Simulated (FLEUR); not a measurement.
# Cu3O2 (I4/mmm) in FLEUR: band structure with PBE

Aim: the band structure of Cu3O2 with PBE.

Everything below comes from runs of FLEUR MaX-R8.1 (later development tree). Logs are shortened: lines on timing, memory, paths and dates and some standing lists are left out, and cuts for length are marked.

### Step 1. The structure

The structure is tetragonal, space group I4/mmm (No. 139). Conventional cell: a = 4.046 Å, b = 4.046 Å, c = 7.347 Å, α = 90.00°, β = 90.00°, γ = 90.00°. Cu (site symmetry 4/mmm) is surrounded by 4 O at 2.02 Å. Cu (site symmetry -4m2) is surrounded by 2 O at 1.84 Å. O (site symmetry mmm) is surrounded by 4 Cu at 1.84 to 2.02 Å.

The cell comes from a database or a generator and needn't be the stable form of this composition.

### Step 2. Band structure, PBE

The input, inp.xml:

```xml
<?xml version="1.0" encoding="UTF-8" standalone="no"?>
<fleurInput fleurInputVersion="0.39">
   <comment>
      Cu3O2                                                                                               
   </comment>
   <calculationSetup>
      <cutoffs Kmax="5.38" Gmax="16.7" GmaxXC="16.7" numbands="0"/>
      <scfLoop itmax="60" minDistance="0.00001" maxIterBroyd="15" imix="Anderson" alpha="0.05" precondParam="0.0" spinf="2.0" sdNocoIR="T"/>
      <coreElectrons ctail="T" frcor="F" kcrel="0" coretail_lmax="0"/>
      <xcFunctional name="pbe" relativisticCorrections="F"/>
      <magnetism jspins="1"/>
      <soc l_soc="F" theta="0.0" phi="0.0" spav="F"/>
      <expertModes spex="0" secvar="F"/>
      <geometryOptimization l_f="F" forcealpha="1.0" forcemix="BFGS" epsdisp="0.00001" epsforce="0.00001"/>
      <ldaU l_linMix="F" mixParam="0.05" spinf="1.0"/>
   </calculationSetup>
   <cell>
      <bzIntegration valenceElectrons="69.0" mode="hist" fermiSmearingEnergy="0.00183747">
         <kPointListSelection listName="default-1"/>
         <!-- k-points included here -->
         <xi:include xmlns:xi="http://www.w3.org/2001/XInclude" href="kpts.xml"> </xi:include>
      </bzIntegration>
      <!-- symmetry operations included here -->
      <xi:include xmlns:xi="http://www.w3.org/2001/XInclude" href="sym.xml"> </xi:include>
      <bulkLattice scale="1.0">
         <bravaisMatrix>
[... 35 lines left out ...]
      </species>
   </atomSpecies>
   <atomGroups>
      <atomGroup species="Copper (Cu)">
         <relPos label="                   1">.0000000000 .0000000000 .0000000000</relPos>
         <force calculate="T" relaxXYZ="TTT"/>
      </atomGroup>
      <atomGroup species="Copper (Cu)">
         <relPos label="                   2">-1.000/4.000 1.000/4.000 1.000/2.000</relPos>
         <relPos label="                   3">1.000/4.000 -1.000/4.000 1.000/2.000</relPos>
         <force calculate="T" relaxXYZ="TTT"/>
      </atomGroup>
      <atomGroup species="Oxygen (O)">
         <relPos label="                   4">1.000/2.000 .0000000000 1.000/2.000</relPos>
         <relPos label="                   5">.0000000000 1.000/2.000 1.000/2.000</relPos>
         <force calculate="T" relaxXYZ="TTT"/>
      </atomGroup>
   </atomGroups>
   <output dos="F" band="F" slice="F">
      <checks vchk="F" cdinf="F"/>
      <bandDOS minEnergy="-.5*Htr" maxEnergy="0.5*Htr" sigma="0.015" storeEVData="T"/>
      <vacuumDOS vacdos="F" integ="F" star="F" nstars="0" locx1="0.0" locy1="0.0" locx2="0.0" locy2="0.0" nstm="0" tworkf="0.0"/>
      <unfoldingBand unfoldBand="F" supercellX="1" supercellY="1" supercellZ="1"/>
      <plotting iplot="0" polar="F">
         <plot TwoD="T" vec1="  1.0  0.0  0.0" vec2="  0.0  1.0  0.0" vec3="  0.0  0.0  1.0" zero="  0.0  0.0  0.0" file="plot"/>
      </plotting>
      <chargeDensitySlicing numkpt="0" minEigenval="0.0" maxEigenval="0.0" nnne="0" pallst="F"/>
      <specialOutput eonly="F"/>
      <moessbauerParams electricFieldGradient="T" isomerShift="T" coreHyperfine="T" valenceHyperfine="T"/>
      <magneticCircularDichroism mcd="F" energyLo="-10.0" energyUp="0.0"/>
   </output>
  <!-- We include the file relax.xml here to enable relaxations (see documentation) -->
  <xi:include xmlns:xi="http://www.w3.org/2001/XInclude" href="relax.xml"> <xi:fallback/> </xi:include>
</fleurInput>
```

The input, crystal.txt:

```
Cu3O2
&input cartesian=F /
-2.0229820000  2.0229820000  3.6736170000
2.0229820000  -2.0229820000  3.6736170000
2.0229820000  2.0229820000  -3.6736170000
1.8897261246
1.0 1.0 1.0

5
29 0.0000000000  0.0000000000  0.0000000000
29 0.7500000000  0.2500000000  0.5000000000
29 0.2500000000  0.7500000000  0.5000000000
8 0.5000000000  0.0000000000  0.5000000000
8 0.0000000000  0.5000000000  0.5000000000

&kpt div1=9 div2=9 div3=9 gamma=T /
```

The input, inp.xml (bands):

```
<?xml version="1.0" encoding="UTF-8" standalone="no"?>
<fleurInput fleurInputVersion="0.39">
   <comment>
      Cu3O2                                                                                               
   </comment>
   <calculationSetup>
      <cutoffs Kmax="5.38" Gmax="16.7" GmaxXC="16.7" numbands="0"/>
      <scfLoop itmax="60" minDistance="0.00001" maxIterBroyd="15" imix="Anderson" alpha="0.05" precondParam="0.0" spinf="2.0" sdNocoIR="T"/>
      <coreElectrons ctail="T" frcor="F" kcrel="0" coretail_lmax="0"/>
      <xcFunctional name="pbe" relativisticCorrections="F"/>
      <magnetism jspins="1"/>
      <soc l_soc="F" theta="0.0" phi="0.0" spav="F"/>
      <expertModes spex="0" secvar="F"/>
      <geometryOptimization l_f="F" forcealpha="1.0" forcemix="BFGS" epsdisp="0.00001" epsforce="0.00001"/>
      <ldaU l_linMix="F" mixParam="0.05" spinf="1.0"/>
   </calculationSetup>
   <cell>
      <bzIntegration valenceElectrons="69.0" mode="hist" fermiSmearingEnergy="0.00183747">
         <kPointListSelection listName="path-1"/>
         <!-- k-points included here -->
         <xi:include xmlns:xi="http://www.w3.org/2001/XInclude" href="kpts.xml"> </xi:include>
      </bzIntegration>
      <!-- symmetry operations included here -->
      <xi:include xmlns:xi="http://www.w3.org/2001/XInclude" href="sym.xml"> </xi:include>
      <bulkLattice scale="1.0">
         <bravaisMatrix>
[... 36 lines left out ...]
   </atomSpecies>
   <atomGroups>
      <atomGroup species="Copper (Cu)">
         <relPos label="                   1">.0000000000 .0000000000 .0000000000</relPos>
         <force calculate="T" relaxXYZ="TTT"/>
      </atomGroup>
      <atomGroup species="Copper (Cu)">
         <relPos label="                   2">-1.000/4.000 1.000/4.000 1.000/2.000</relPos>
         <relPos label="                   3">1.000/4.000 -1.000/4.000 1.000/2.000</relPos>
         <force calculate="T" relaxXYZ="TTT"/>
      </atomGroup>
      <atomGroup species="Oxygen (O)">
         <relPos label="                   4">1.000/2.000 .0000000000 1.000/2.000</relPos>
         <relPos label="                   5">.0000000000 1.000/2.000 1.000/2.000</relPos>
         <force calculate="T" relaxXYZ="TTT"/>
      </atomGroup>
   </atomGroups>
   <output dos="F" band="T" slice="F">
      <checks vchk="F" cdinf="F"/>
      <bandDOS minEnergy="-.5*Htr" maxEnergy="0.5*Htr" sigma="0.015" storeEVData="T"/>
      <vacuumDOS vacdos="F" integ="F" star="F" nstars="0" locx1="0.0" locy1="0.0" locx2="0.0" locy2="0.0" nstm="0" tworkf="0.0"/>
      <unfoldingBand unfoldBand="F" supercellX="1" supercellY="1" supercellZ="1"/>
      <plotting iplot="0" polar="F">
         <plot TwoD="T" vec1="  1.0  0.0  0.0" vec2="  0.0  1.0  0.0" vec3="  0.0  0.0  1.0" zero="  0.0  0.0  0.0" file="plot"/>
      </plotting>
      <chargeDensitySlicing numkpt="0" minEigenval="0.0" maxEigenval="0.0" nnne="0" pallst="F"/>
      <specialOutput eonly="F"/>
      <moessbauerParams electricFieldGradient="T" isomerShift="T" coreHyperfine="T" valenceHyperfine="T"/>
      <magneticCircularDichroism mcd="F" energyLo="-10.0" energyUp="0.0"/>
   </output>
  <!-- We include the file relax.xml here to enable relaxations (see documentation) -->
  <xi:include xmlns:xi="http://www.w3.org/2001/XInclude" href="relax.xml"> <xi:fallback/> </xi:include>
</fleurInput>
```

Potentials or basis: all-electron, FLAPW.

Run with:

```console
$ inpgen -f crystal.txt -profile fastHighL
$ # inp.xml edited to the form shown
$ fleur_MPI
$ fleur_MPI   # second run, on inp.xml (bands)
```

Standard output:

```text
Welcome to FLEUR        (www.flapw.de)
      MaX-Release 8.1          (www.max-centre.eu)

 ========== k-point set info ==========
 Selected k-point list: default-1
 k-point list type: mesh
 9 x 9 x 9
 Number of k points: 75

 ------------Calculation Setup---------------------------
 Number of MPI-tasks      :            1
 Number of PE/node        :            1
 Number of OMP-threads    :            1
 Most efficient MPI parallelization for:
           1           3           5          15          25          75
 Additional eigenvalue parallelization possible
 Number of basis functions:         1279
 Approximate size of matrices (H+S) per k-point:         0.024 GB
 --------------------------------------------------------
 Iteration:     1   Distance:      44.00169466 me/bohr^3
 Iteration:     2   Distance:      32.30668344 me/bohr^3
 Iteration:     3   Distance:      13.47316368 me/bohr^3
 Iteration:     4   Distance:      11.27865064 me/bohr^3
 Iteration:     5   Distance:       6.71316325 me/bohr^3
 Iteration:     6   Distance:       4.69323804 me/bohr^3
 Iteration:     7   Distance:       4.67754440 me/bohr^3
 Iteration:     8   Distance:       1.15987966 me/bohr^3
 Iteration:     9   Distance:       1.42886190 me/bohr^3
 Iteration:    10   Distance:       0.26629807 me/bohr^3
 Iteration:    11   Distance:       0.08167623 me/bohr^3
 Iteration:    12   Distance:       0.06024372 me/bohr^3
 Iteration:    13   Distance:       0.01710546 me/bohr^3
 Iteration:    14   Distance:       0.00927000 me/bohr^3
 Iteration:    15   Distance:       0.00735127 me/bohr^3
 Iteration:    16   Distance:       0.00393110 me/bohr^3
 Iteration:    17   Distance:       0.00196810 me/bohr^3
 Iteration:    18   Distance:       0.00106103 me/bohr^3
 Iteration:    19   Distance:       0.00040829 me/bohr^3
 Iteration:    20   Distance:       0.00014509 me/bohr^3
 Iteration:    21   Distance:       0.00012078 me/bohr^3
 Iteration:    22   Distance:       0.00003709 me/bohr^3
 Iteration:    23   Distance:       0.00000474 me/bohr^3

 ********************************************************************
 Run finished successfully
 Stop message:
   all done
 ********************************************************************
```

It took 23 min on 1 thread of Arm Neoverse V2, shared host; peak memory 0.14 GiB.

What came out:

```yaml
Free_energy: -139200.5085 eV
Band_gap_along_the_path: none (metal or under the smearing width)
Valence_electrons_inside_the_program's_atomic_spheres: Cu 16.85, 16.90; O 4.43 (radii Cu 1.82, O 1.39 bohr)
```

Levels at the corners of the path, in eV from the Fermi level:
| point | band 31 | band 32 | band 33 | band 34 | band 35 | band 36 | band 37 | band 38 |
| --- | --- | --- | --- | --- | --- | --- | --- | --- |
| Γ | -1.61 | -1.45 | -0.78 | -0.78 | 0.40 | 0.47 | 5.15 | 5.15 |
| X | -1.47 | -0.46 | -0.45 | -0.22 | 0.51 | 1.27 | 3.59 | 3.62 |
| Y | -1.53 | -1.48 | -0.68 | -0.46 | 0.79 | 2.46 | 3.79 | 3.98 |
| S | -1.75 | -1.51 | -1.15 | -0.30 | -0.22 | 3.01 | 4.06 | 5.76 |
| Γ | -1.61 | -1.45 | -0.78 | -0.78 | 0.40 | 0.47 | 5.15 | 5.15 |
| Z | -1.72 | -1.45 | -1.24 | -0.31 | -0.31 | 3.25 | 4.65 | 6.27 |
| S1 | -1.75 | -1.51 | -1.15 | -0.30 | -0.22 | 3.01 | 4.06 | 5.76 |
| N | -1.47 | -1.28 | -0.90 | -0.57 | -0.20 | 2.83 | 3.21 | 8.08 |
| P | -1.29 | -0.56 | -0.56 | -0.47 | 1.22 | 1.70 | 2.99 | 5.22 |
| Y1 | -1.53 | -1.48 | -0.68 | -0.46 | 0.79 | 2.46 | 3.79 | 3.98 |
| Z | -1.72 | -1.45 | -1.24 | -0.31 | -0.31 | 3.25 | 4.65 | 6.27 |
| X | -1.47 | -0.46 | -0.45 | -0.22 | 0.51 | 1.27 | 3.59 | 3.62 |
| P | -1.29 | -0.56 | -0.56 | -0.47 | 1.22 | 1.70 | 2.99 | 5.22 |

Core levels (eV from the Fermi level):
```csv
atom,levels
1 Cu,"1s1/2 -8846.8, 2s1/2 -1060.1, 2p1/2 -928.4, 2p3/2 -907.9"
2 Cu,"1s1/2 -8846.5, 2s1/2 -1059.8, 2p1/2 -928.1, 2p3/2 -907.6"
3 Cu,"1s1/2 -8846.5, 2s1/2 -1059.8, 2p1/2 -928.1, 2p3/2 -907.6"
4 O,1s1/2 -506.2
5 O,1s1/2 -506.2
```

Caveat: an odd number of electrons without spin polarisation forces a metal; a magnetic or distorted state may lie lower; the run has no spin polarisation; semilocal functionals often make such compounds metallic where correlation or magnetic order opens a gap, which also shifts bond lengths.
